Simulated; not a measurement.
# HgI2: a trial structure relaxed, part 2 of 4

Where does HgI2 go from the start given, structure reported for this formula (Cmc2_1, No. 36)?

DFT PBE, scalar-relativistic, plane waves, PAW. Earlier steps stand in the parts before.

## (3) Relaxing cell and atoms

The input, input.yaml:

```yaml
crystal:
  lattice:
    - [2.3668, -3.70415, 0.0]
    - [2.3668, 3.70415, 0.0]
    - [0.0, 0.0, 13.943]
  atoms:
    - { symbol: Hg, position: [0.3414, 0.6586, 0.9961] }
    - { symbol: Hg, position: [0.6586, 0.3414, 0.4961] }
    - { symbol: I, position: [0.0894, 0.9106, 0.8632] }
    - { symbol: I, position: [0.9106, 0.0894, 0.3632] }
    - { symbol: I, position: [0.5931, 0.4069, 0.1289] }
    - { symbol: I, position: [0.4069, 0.5931, 0.6289] }
basis:
  ecutwfc: 420
kpoints:
  mp_grid: { grid: [8, 8, 2] }
hamiltonian:
  xc: pbe
scf:
  occupations: { method: gaussian, width: 0.02 }
output:
  forces: true
  stress: true
  eigenvalues: true
relax:
  adjacent_minimum: "off"
  f_tol: 0.01
  max_steps: 80
  cell: { stress_tol: 0.05 }
```

Started as:

```
$ dft run input.yaml --threads 1 --pin off --max-ram 2560MiB --backend cpu --events-out ev --progress --plain --runs-dir out
```

Log:

```text
Warning: RAYON_NUM_THREADS=1 ignored (pool sized by the plan → 1); use --threads N
Engine: dft, aarch64-unknown-linux-gnu
Pseudopotentials: kind: paw
Pseudopotential: Hg, paw, valence charge 20, recommended cutoff 420 eV (normal), Hg.paw
Pseudopotential: I, paw, valence charge 17, recommended cutoff 420 eV (normal), I.paw
Functional definition: PBE
  parameter kappa = 0.804
  parameter beta = 0.06672455060314922
  exchange = pbe_x(kappa = kappa, mu = beta*pi^2/3)
  correlation = pbe_c(beta = beta)
Crystal: 6 atoms, lattice volume = 244.476 Å³
Basis set: ecut = 420 eV, 4801 PW (Γ), exchange–correlation on 60×60×192 points (8 copies of the dense FFT grid, shifted against one another)
Bands: 65, of which v1, the nominal top of the filled ones, is band 54 counted from 1 (53 counted from 0)
Symmetry: 4 space group operations
Space group: Cmc21 (ITA 36), of the structure as read, at distance tolerance 6.3e-5 Å
k-points: 42 of 128
Non-local potential: Hg, projectors of the file, l = 0: 3, l = 1: 2, l = 2: 2, l = 3: 1
Non-local potential: I, projectors of the file, l = 0: 2, l = 1: 2, l = 2: 2, l = 3: 2
PAW form: soft (Blöchl's): semilocal exchange-correlation on the pseudo side does not see the compensation charge
PAW one-centre angular grid: Hg, 590 points (default); XC on 64 Gauss nodes
PAW one-centre angular grid: I, 590 points (default); XC on 64 Gauss nodes
Initial density: superposition of atomic densities (neutral atoms: chi_scale 0, normalization atom), corrected by the library's trained network
Initial wavefunctions: pseudopotential atomic-orbital guess
Functional: x = pbe(κ = 0.804, μ = 0.2195149727645171), c = pbe(β = 0.06672455060314922)
SCF iter   1: F=—  HF=-57680.202218 eV  |F-HF|=—  |Δ(HF+E_count)|=         —  Δρ=8.82e-4  dr2=2.59e-3  ethr=1.77e-3  ⟨swp⟩=8.4  Hψ=11987  notcnv=0  defer=11
preconditioner: auto → Resta (q_TF=auto, 2.381 Å⁻¹)  ε∞=3.6  [insulator: Δε(μ)=2.025 eV  Ē_g=10.623 eV  σ=0.020 eV  W_gap=1.00  n_scr=52 (ndim 8)  ℏωp=17.1 eV  f_vac=0.169  D(μ)=0.00/eV (n_scr^D=0)  ε∞_Penn≈3.6]
SCF iter   2: F=—  HF=-57680.205815 eV  |F-HF|=—  |Δ(HF+E_count)|=   3.60e-3  Δρ=5.11e-4  dr2=8.45e-4  ethr=2.40e-6  ⟨swp⟩=3.7  Hψ=6959  notcnv=0  defer=202
SCF iter   3: F=—  HF=-57680.205890 eV  |F-HF|=—  |Δ(HF+E_count)|=   7.57e-5  Δρ=3.01e-4  dr2=2.20e-4  ethr=7.82e-7  ⟨swp⟩=2.0  Hψ=2819  notcnv=0  defer=202
SCF iter   4: F=—  HF=-57680.206035 eV  |F-HF|=—  |Δ(HF+E_count)|=   1.44e-4  Δρ=4.73e-5  dr2=9.74e-6  ethr=2.03e-7  ⟨swp⟩=2.0  Hψ=3617  notcnv=0  defer=202
SCF iter   5: F=—  HF=-57680.206271 eV  |F-HF|=—  |Δ(HF+E_count)|=   2.36e-4  Δρ=2.35e-5  dr2=3.74e-6  ethr=9.01e-9  ⟨swp⟩=2.0  Hψ=2999  notcnv=0  defer=202
SCF iter   6: F=—  HF=-57680.206271 eV  |F-HF|=—  |Δ(HF+E_count)|=   4.48e-7  Δρ=6.34e-6  dr2=2.39e-7  ethr=3.47e-9  ⟨swp⟩=2.0  Hψ=3029  notcnv=0  defer=202
SCF iter   7: F=-57680.206271 eV  HF=-57680.206271 eV  |F-HF|=3.56e-9  |Δ(HF+E_count)|=   7.03e-8  Δρ=1.87e-6  dr2=1.45e-8  ethr=9.26e-11  ⟨swp⟩=13.0  Hψ=13260  notcnv=0
SCF 1 converged in 7 iterations: F = -57680.206271 eV  dr2 = 1.45e-8
relax step   1: F+E_penalty+E_count = -57680.20627136 eV  Δ(F+E_penalty+E_count) = +0.000e0 eV  max|allowed force component| = 2.374e-1 eV/Å  Δτ_max = 0.0000 Å  P = +1.738 GPa  Ω = 244.476 Å³  (7 SCF iters, dr2 threshold 1.00e-7 eV, accepted)
Crystal: 6 atoms, lattice volume = 274.807 Å³
Basis set: ecut = 420 eV, 5359 PW (Γ), exchange–correlation on 60×60×192 points (8 copies of the dense FFT grid, shifted against one another)
Initial density: handed on by an earlier stage of this run
Initial wavefunctions: those handed on with the density
iter 1 solved again at ethr=1.39e-4 eV; its pass at ethr=3.10e-3 eV (dr2=1.50e-1 eV) is discarded
SCF iter   1: F=—  HF=-57680.347206 eV  |F-HF|=—  |Δ(HF+E_count)|=         —  Δρ=7.85e-3  dr2=1.50e-1  ethr=1.39e-4  ⟨swp⟩=4.1  Hψ=15112  notcnv=0
preconditioner: auto → Resta (q_TF=auto, 2.335 Å⁻¹)  ε∞=3.4  [insulator: Δε(μ)=2.222 eV  Ē_g=10.320 eV  σ=0.020 eV  W_gap=1.00  n_scr=60 (ndim 8)  ℏωp=16.2 eV  f_vac=0.223  D(μ)=0.00/eV (n_scr^D=0)  ε∞_Penn≈3.4]
SCF iter   2: F=—  HF=-57680.315529 eV  |F-HF|=—  |Δ(HF+E_count)|=   3.17e-2  Δρ=3.85e-3  dr2=2.30e-2  ethr=1.39e-4  ⟨swp⟩=4.2  Hψ=5523  notcnv=0
SCF iter   3: F=—  HF=-57680.314390 eV  |F-HF|=—  |Δ(HF+E_count)|=   1.14e-3  Δρ=9.62e-4  dr2=1.90e-3  ethr=2.13e-5  ⟨swp⟩=3.3  Hψ=4376  notcnv=0
SCF iter   4: F=—  HF=-57680.314998 eV  |F-HF|=—  |Δ(HF+E_count)|=   6.07e-4  Δρ=2.32e-4  dr2=2.22e-4  ethr=1.76e-6  ⟨swp⟩=2.3  Hψ=4448  notcnv=0
SCF iter   5: F=—  HF=-57680.315341 eV  |F-HF|=—  |Δ(HF+E_count)|=   3.43e-4  Δρ=8.00e-5  dr2=3.03e-5  ethr=2.05e-7  ⟨swp⟩=2.0  Hψ=4428  notcnv=0
SCF iter   6: F=—  HF=-57680.315382 eV  |F-HF|=—  |Δ(HF+E_count)|=   4.18e-5  Δρ=2.91e-5  dr2=2.65e-6  ethr=2.81e-8  ⟨swp⟩=2.0  Hψ=4500  notcnv=0
SCF iter   7: F=-57680.315388 eV  HF=-57680.315387 eV  |F-HF|=6.11e-7  |Δ(HF+E_count)|=   5.14e-6  Δρ=7.13e-6  dr2=1.89e-7  ethr=5.56e-10  ⟨swp⟩=10.2  Hψ=13370  notcnv=0
SCF 2 converged in 7 iterations: F = -57680.315388 eV  dr2 = 1.89e-7
relax step   2: F+E_penalty+E_count = -57680.31538803 eV  Δ(F+E_penalty+E_count) = -1.091e-1 eV  max|allowed force component| = 1.538e-1 eV/Å  Δτ_max = 0.1697 Å  P = -0.216 GPa  Ω = 274.807 Å³  energy of the carried Pulay correction = -4.093e-3 eV  (7 SCF iters, dr2 threshold 6.00e-7 eV, accepted)
Crystal: 6 atoms, lattice volume = 281.071 Å³
Basis set: ecut = 420 eV, 5493 PW (Γ), exchange–correlation on 60×60×192 points (8 copies of the dense FFT grid, shifted against one another)
iter 1 solved again at ethr=2.28e-5 eV; its pass at ethr=3.10e-3 eV (dr2=2.47e-2 eV) is discarded
SCF iter   1: F=—  HF=-57680.336398 eV  |F-HF|=—  |Δ(HF+E_count)|=         —  Δρ=2.66e-3  dr2=2.64e-2  ethr=2.28e-5  ⟨swp⟩=4.5  Hψ=12782  notcnv=0
preconditioner: auto → Resta (q_TF=auto, 2.326 Å⁻¹)  ε∞=3.4  [insulator: Δε(μ)=2.251 eV  Ē_g=10.353 eV  σ=0.020 eV  W_gap=1.00  n_scr=60 (ndim 8)  ℏωp=16.0 eV  f_vac=0.240  D(μ)=0.00/eV (n_scr^D=0)  ε∞_Penn≈3.4]
SCF iter   2: F=—  HF=-57680.329671 eV  |F-HF|=—  |Δ(HF+E_count)|=   6.73e-3  Δρ=1.12e-3  dr2=2.34e-3  ethr=2.28e-5  ⟨swp⟩=3.3  Hψ=5429  notcnv=0  defer=1
SCF iter   3: F=—  HF=-57680.329372 eV  |F-HF|=—  |Δ(HF+E_count)|=   2.99e-4  Δρ=4.09e-4  dr2=2.63e-4  ethr=2.17e-6  ⟨swp⟩=2.0  Hψ=4578  notcnv=0
SCF iter   4: F=—  HF=-57680.329678 eV  |F-HF|=—  |Δ(HF+E_count)|=   3.07e-4  Δρ=7.70e-5  dr2=1.98e-5  ethr=2.44e-7  ⟨swp⟩=2.0  Hψ=3802  notcnv=0
SCF iter   5: F=—  HF=-57680.329686 eV  |F-HF|=—  |Δ(HF+E_count)|=   7.91e-6  Δρ=2.59e-5  dr2=2.45e-6  ethr=1.83e-8  ⟨swp⟩=2.9  Hψ=4975  notcnv=0
SCF iter   6: F=-57680.329689 eV  HF=-57680.329689 eV  |F-HF|=2.26e-7  |Δ(HF+E_count)|=   2.40e-6  Δρ=1.07e-5  dr2=2.77e-7  ethr=5.56e-10  ⟨swp⟩=9.4  Hψ=12763  notcnv=0
SCF 3 converged in 6 iterations: F = -57680.329689 eV  dr2 = 2.77e-7
relax step   3: F+E_penalty+E_count = -57680.32968892 eV  Δ(F+E_penalty+E_count) = -1.430e-2 eV  max|allowed force component| = 4.189e-2 eV/Å  Δτ_max = 0.0537 Å  P = -0.033 GPa  Ω = 281.071 Å³  energy of the carried Pulay correction = -4.880e-3 eV  (6 SCF iters, dr2 threshold 6.00e-7 eV, accepted)
[... from here on, the SCF cycles and remarks between the steps are left out ...]
relax step   4: F+E_penalty+E_count = -57680.33433530 eV  Δ(F+E_penalty+E_count) = -4.646e-3 eV  max|allowed force component| = 1.318e-2 eV/Å  Δτ_max = 0.0287 Å  P = +0.049 GPa  Ω = 287.263 Å³  energy of the carried Pulay correction = -5.640e-3 eV  (7 SCF iters, dr2 threshold 1.10e-7 eV, accepted)
relax step   5: F+E_penalty+E_count = -57680.33713272 eV  Δ(F+E_penalty+E_count) = -2.797e-3 eV  max|allowed force component| = 1.616e-2 eV/Å  Δτ_max = 0.0201 Å  P = -0.011 GPa  Ω = 289.634 Å³  energy of the carried Pulay correction = -5.926e-3 eV  (6 SCF iters, dr2 threshold 3.83e-8 eV, accepted)
relax step   6: F+E_penalty+E_count = -57680.33752667 eV  Δ(F+E_penalty+E_count) = -3.939e-4 eV  max|allowed force component| = 2.829e-2 eV/Å  Δτ_max = 0.0289 Å  P = -0.003 GPa  Ω = 290.817 Å³  energy of the carried Pulay correction = -6.068e-3 eV  (7 SCF iters, dr2 threshold 1.63e-8 eV, accepted)
relax step   7: F+E_penalty+E_count = -57680.33768585 eV  Δ(F+E_penalty+E_count) = -1.592e-4 eV  max|allowed force component| = 6.293e-3 eV/Å  Δτ_max = 0.0111 Å  P = -0.004 GPa  Ω = 291.365 Å³  energy of the carried Pulay correction = -6.133e-3 eV  (6 SCF iters, dr2 threshold 5.00e-8 eV, accepted)
relax step   8: F+E_penalty+E_count = -57680.34443462 eV  Δ(F+E_penalty+E_count) = -6.749e-3 eV  max|allowed force component| = 6.293e-3 eV/Å  Δτ_max = 0.0000 Å  P = +0.024 GPa  Ω = 291.365 Å³  stress off target by 7.08e-2 GPa  SCF on the basis re-selected at this cell (its energy is not comparable with the rows above)  (10 SCF iters)
relax step   9: F+E_penalty+E_count = -57680.34562615 eV  Δ(F+E_penalty+E_count) = -1.192e-3 eV  max|allowed force component| = 4.127e-3 eV/Å  Δτ_max = 0.0294 Å  P = +0.021 GPa  Ω = 293.005 Å³  energy of the carried Pulay correction = -1.469e-4 eV  (7 SCF iters, dr2 threshold 1.25e-8 eV, accepted)
relax step  10: F+E_penalty+E_count = -57680.34629477 eV  Δ(F+E_penalty+E_count) = -6.686e-4 eV  max|allowed force component| = 2.367e-3 eV/Å  Δτ_max = 0.0398 Å  P = +0.003 GPa  Ω = 296.304 Å³  energy of the carried Pulay correction = -4.682e-4 eV  (8 SCF iters, dr2 threshold 6.81e-9 eV, accepted)
relax step  11: F+E_penalty+E_count = -57680.34632076 eV  Δ(F+E_penalty+E_count) = -2.599e-5 eV  max|allowed force component| = 2.441e-3 eV/Å  Δτ_max = 0.0066 Å  P = -0.004 GPa  Ω = 297.194 Å³  energy of the carried Pulay correction = -5.582e-4 eV  (8 SCF iters, accepted)
relax step  12: F+E_penalty+E_count = -57680.34634934 eV  Δ(F+E_penalty+E_count) = -2.858e-5 eV  max|allowed force component| = 4.557e-4 eV/Å  Δτ_max = 0.0056 Å  P = -0.006 GPa  Ω = 297.785 Å³  energy of the carried Pulay correction = -6.170e-4 eV  (8 SCF iters, accepted)
iter 1 solved again at ethr=2.02e-6 eV; its pass at ethr=3.10e-3 eV (dr2=2.18e-3 eV) is discarded
SCF iter   1: F=—  HF=-57680.307924 eV  |F-HF|=—  |Δ(HF+E_count)|=         —  Δρ=5.31e-4  dr2=3.06e-5  ethr=2.02e-6  ⟨swp⟩=4.4  Hψ=18238  notcnv=0
preconditioner: auto → Resta (q_TF=auto, 2.304 Å⁻¹)  ε∞=3.3  [insulator: Δε(μ)=2.404 eV  Ē_g=10.318 eV  σ=0.020 eV  W_gap=1.00  n_scr=60 (ndim 8)  ℏωp=15.5 eV  f_vac=0.273  D(μ)=0.00/eV (n_scr^D=0)  ε∞_Penn≈3.3]
SCF iter   2: F=—  HF=-57680.333188 eV  |F-HF|=—  |Δ(HF+E_count)|=   2.53e-2  Δρ=2.67e-4  dr2=5.23e-6  ethr=2.84e-8  ⟨swp⟩=3.8  Hψ=5309  notcnv=0
SCF iter   3: F=—  HF=-57680.345339 eV  |F-HF|=—  |Δ(HF+E_count)|=   1.22e-2  Δρ=7.99e-5  dr2=1.01e-6  ethr=4.85e-9  ⟨swp⟩=3.0  Hψ=4684  notcnv=0
SCF iter   4: F=—  HF=-57680.346785 eV  |F-HF|=—  |Δ(HF+E_count)|=   1.45e-3  Δρ=1.48e-5  dr2=2.15e-7  ethr=9.31e-10  ⟨swp⟩=2.5  Hψ=4201  notcnv=0
SCF iter   5: F=—  HF=-57680.346834 eV  |F-HF|=—  |Δ(HF+E_count)|=   4.94e-5  Δρ=2.77e-6  dr2=5.68e-8  ethr=1.99e-10  ⟨swp⟩=2.2  Hψ=4254  notcnv=0
SCF iter   6: F=—  HF=-57680.346835 eV  |F-HF|=—  |Δ(HF+E_count)|=   4.76e-7  Δρ=1.39e-6  dr2=2.39e-8  ethr=5.26e-11  ⟨swp⟩=2.0  Hψ=3195  notcnv=0
SCF iter   7: F=—  HF=-57680.346835 eV  |F-HF|=—  |Δ(HF+E_count)|=   2.92e-8  Δρ=5.29e-7  dr2=3.12e-9  ethr=2.21e-11  ⟨swp⟩=2.0  Hψ=3246  notcnv=0
SCF iter   8: F=—  HF=-57680.346835 eV  |F-HF|=—  |Δ(HF+E_count)|=   2.63e-9  Δρ=1.81e-7  dr2=3.30e-10  ethr=2.89e-12  ⟨swp⟩=2.0  Hψ=3498  notcnv=0
SCF iter   9: F=-57680.346835 eV  HF=-57680.346835 eV  |F-HF|=3.64e-11  |Δ(HF+E_count)|=  3.71e-10  Δρ=7.36e-8  dr2=3.75e-11  ethr=1.00e-12  ⟨swp⟩=5.8  Hψ=11532  notcnv=0
SCF 13 converged in 9 iterations: F = -57680.346835 eV  dr2 = 3.75e-11
relax step  13: F+E_penalty+E_count = -57680.34683490 eV  Δ(F+E_penalty+E_count) = -4.856e-4 eV  max|allowed force component| = 4.988e-4 eV/Å  Δτ_max = 0.0000 Å  P = -0.008 GPa  Ω = 297.785 Å³  stress off target by 1.83e-2 GPa  SCF on the basis re-selected at this cell (its energy is not comparable with the rows above)  (9 SCF iters)
basis re-selected at this cell: Δ(F+E_penalty+E_count) = -4.856e-4 eV, ΔP = -0.003 GPa vs the last step (what re-selecting the basis moved, of the pressure what is left beyond the Pulay correction that the steps carried, after the strain that the cell walked since its last selection, with what the two solves' SCF thresholds leave and, on support functions, any second-order correction that the steps lacked; it is no measure of the basis error at this ecutwfc). This SCF's stress stands 1.83e-2 GPa from its target on what of the cell is left free (relax.cell.stress_tol is 5.00e-2 GPa) and its largest allowed force component is 4.99e-4 eV/Å (relax.f_tol is 1.00e-2 eV/Å): within both
SCF converged after 9 iterations
Free energy (F): -57680.346835 eV
Harris-Foulkes:  -57680.346835 eV  (|F-HF|=3.64e-11)
Internal energy: -57680.346835 eV  (E = F + TS)
E sigma→0 (E₀):  -57680.346835 eV
Fermi energy:    3.965561 eV
--- Per-component energies (eV) ---
  E_band       = -2872.182187
  E_kinetic    = 1957.278552
  E_local      = -18008.568831  (includes V_loc(G=0)·N_el)
  E_nonlocal   = -217.904310
  E_hartree    = 8488.549727
  E_xc         = -948.816958
  E_vxc        = -1032.803941  (∫ρ·V_xc dr)
  E_paw        = -39153.078706  (= ΣΔE_a)
  E_vpaw       = -2547.284681  (= ΣTr[D̂ρ^β])
  E_aug_tail   = 0.001833  (compensation charges beyond the density's cutoff)
  E_ewald      = -9797.808141
  E_smearing   = -0.000000  (= −TS)
  E_closure    = 0.000000  (closes the sum)
  Σ components = -57680.346835   (vs F -57680.346835, Δ=0.00e0)
--- Forces (eV/Å), atoms counted from 1 ---
  atom   1  Hg     0.00000000     0.00002710    -0.00027036
  atom   2  Hg    -0.00000000    -0.00002710    -0.00027036
  atom   3  I     -0.00000000    -0.00049884     0.00034906
  atom   4  I      0.00000000     0.00049884     0.00034906
  atom   5  I      0.00000000     0.00033401    -0.00007885
  atom   6  I     -0.00000000    -0.00033401    -0.00007885
  max |Σ_I F_I| component: 2.99e-7 eV/Å
--- Stress (GPa, compression-positive) ---
       -0.006881       0.000000       0.000000
        0.000000      -0.000041       0.000000
        0.000000       0.000000      -0.018271
  P = ⅓ Tr σ = -0.0084 GPa (-0.084 kbar)
--- Band table (eV; the first three rows and the last of 42) ---
  k-point 0: bands = ["-110.8906", "-110.8906", "-59.4781", "-59.4781", "-59.2857", "-59.2857", "-59.2847", "-59.2847", "-40.9103", "-40.9103", "-40.8913", "-40.8913", "-40.8382", "-40.8381", "-40.8350", "-40.8350", "-40.8165", "-40.8165", "-40.8152", "-40.8152", "-40.6350", "-40.6350", "-40.6348", "-40.6348", "-40.6085", "-40.6085", "-40.6083", "-40.6083", "-8.7894", "-8.7056", "-8.3390", "-8.2307", "-3.3835", "-3.3279", "-2.9683", "-2.9640", "-2.9637", "-2.9613", "-2.5858", "-2.5857", "-2.5322", "-2.5317", "-0.4240", "-0.2297", "1.1965", "1.5916", "2.4305", "2.5861", "2.5959", "2.6187", "2.6505", "2.6640", "2.7473", "2.7491", "5.1702", "5.8946", "7.1426", "7.2314", "7.8866", "7.9165", "9.8482", "9.8742", "10.2435", "11.1931", "11.2303"]
  k-point 1: bands = ["-110.8906", "-110.8906", "-59.4781", "-59.4781", "-59.2857", "-59.2857", "-59.2847", "-59.2847", "-40.9103", "-40.9103", "-40.8913", "-40.8913", "-40.8381", "-40.8381", "-40.8350", "-40.8350", "-40.8165", "-40.8165", "-40.8152", "-40.8152", "-40.6350", "-40.6350", "-40.6348", "-40.6348", "-40.6085", "-40.6085", "-40.6083", "-40.6083", "-8.7522", "-8.7522", "-8.2802", "-8.2802", "-3.3553", "-3.3553", "-2.9651", "-2.9651", "-2.9638", "-2.9638", "-2.5858", "-2.5858", "-2.5320", "-2.5320", "-0.3383", "-0.3383", "1.4130", "1.4130", "2.4891", "2.4891", "2.5906", "2.5906", "2.6577", "2.6577", "2.7608", "2.7608", "5.5319", "5.5319", "7.1940", "7.1940", "7.9021", "7.9021", "9.7654", "9.7654", "10.9246", "10.9246", "11.2075"]
  k-point 2: bands = ["-110.8906", "-110.8906", "-59.4781", "-59.4781", "-59.2857", "-59.2857", "-59.2847", "-59.2847", "-40.9104", "-40.9103", "-40.8913", "-40.8913", "-40.8381", "-40.8381", "-40.8350", "-40.8350", "-40.8165", "-40.8165", "-40.8152", "-40.8152", "-40.6350", "-40.6350", "-40.6348", "-40.6348", "-40.6085", "-40.6085", "-40.6083", "-40.6083", "-8.7663", "-8.6861", "-8.3328", "-8.2301", "-3.3731", "-3.3180", "-2.9676", "-2.9643", "-2.9529", "-2.9498", "-2.5833", "-2.5830", "-2.5328", "-2.5324", "-0.4195", "-0.2658", "1.1631", "1.5326", "2.2628", "2.3544", "2.4422", "2.5813", "2.6025", "2.6791", "2.7106", "2.7357", "5.3219", "5.8807", "7.3647", "7.4567", "7.9258", "7.9904", "9.4877", "10.2133", "10.3695", "10.8548", "11.1791"]
  k-point 41: bands = ["-110.8906", "-110.8906", "-59.4781", "-59.4781", "-59.2858", "-59.2858", "-59.2847", "-59.2847", "-40.9104", "-40.9104", "-40.8913", "-40.8913", "-40.8381", "-40.8381", "-40.8349", "-40.8349", "-40.8164", "-40.8164", "-40.8151", "-40.8151", "-40.6349", "-40.6349", "-40.6348", "-40.6348", "-40.6085", "-40.6085", "-40.6083", "-40.6083", "-8.4836", "-8.4836", "-8.2507", "-8.2507", "-3.2236", "-3.2236", "-2.9077", "-2.9077", "-2.9009", "-2.9009", "-2.5693", "-2.5693", "-2.5371", "-2.5371", "-0.5374", "-0.5374", "0.7462", "0.7462", "1.5775", "1.5775", "1.6654", "1.6654", "2.4658", "2.4658", "2.5049", "2.5049", "5.3614", "5.3614", "7.6753", "7.6753", "8.5934", "8.5934", "9.1617", "9.1617", "10.9822", "10.9822", "11.4227"]
--- Relaxed structure (11 steps of the walk, 11 accepted, 2 SCFs on fresh bases) ---
  F+E_penalty+E_count = -57680.34683490 eV   max|allowed force component| = 4.988e-4 eV/Å   (the final SCF, on the basis selected at the relaxed cell)
  cell:  # Å, volume = 297.7849 Å³
    - [2.707084587958791, -3.779093310119152, 0.0]
    - [2.707084587958791, 3.779093310119152, 0.0]
    - [0.0, 0.0, 14.55403099273703]
  atoms:
    - { symbol: Hg, position: [0.3499777777941703, 0.6500222222058295, 0.9957237252801826] }
    - { symbol: Hg, position: [0.6500222222058295, 0.3499777777941703, 0.4957237252801829] }
    - { symbol: I, position: [0.0957103534296515, 0.9042896465703484, 0.8707325758298456] }
    - { symbol: I, position: [0.9042896465703484, 0.0957103534296515, 0.37073257582984576] }
    - { symbol: I, position: [0.601801996255915, 0.39819800374408476, 0.12174369888997143] }
    - { symbol: I, position: [0.39819800374408476, 0.601801996255915, 0.6217436988899714] }
```

Run time: 29 min. Hardware: 1 thread of Arm Neoverse N1, shared host; peak memory 0.84 GiB.

Step by step:

```csv
step,energy from step 1 (eV/cell),largest force component (eV/Å),pressure (GPa),volume (Å³)
1,0.0000,0.2374,1.74,244.48
2,-0.1091,0.1538,-0.22,274.81
3,-0.1234,0.0419,-0.03,281.07
4,-0.1281,0.0132,0.05,287.26
5,-0.1309,0.0162,-0.01,289.63
6,-0.1313,0.0283,0.00,290.82
7,-0.1314,0.0063,0.00,291.37
8,-0.1382,0.0063,0.02,291.37
9,-0.1394,0.0041,0.02,293.01
10,-0.1400,0.0024,0.00,296.30
11,-0.1400,0.0024,0.00,297.19
12,-0.1401,0.0005,-0.01,297.78
13,-0.1406,0.0005,-0.01,297.78
```

Step 1 is the start. Steps 8, 13 each repeat the geometry before them on a plane-wave basis chosen anew, so the energy can jump there without any move.

Lengths and angles in the start's conventional setting:

|  | before | after | change |
| --- | --- | --- | --- |
| a (Å) | 4.734 | 5.414 | +14.4 % |
| b (Å) | 7.408 | 7.558 | +2.0 % |
| c (Å) | 13.943 | 14.554 | +4.4 % |
| volume (Å³/atom) | 40.75 | 49.63 | +21.8 % |
| shortest distance (Å) | 2.628 | 2.643 | +0.6 % |
| space group (0.01 Å) | Cmc2_1 | Cmc2_1 | same |

The end holds layers, chains or molecules that no bond joins, and this functional has no dispersion term, so the space between them comes out too large.

The run keeps the 4 symmetry operations of the start, so it could not have lowered the symmetry.

(Part 2 of 4 ends here.)
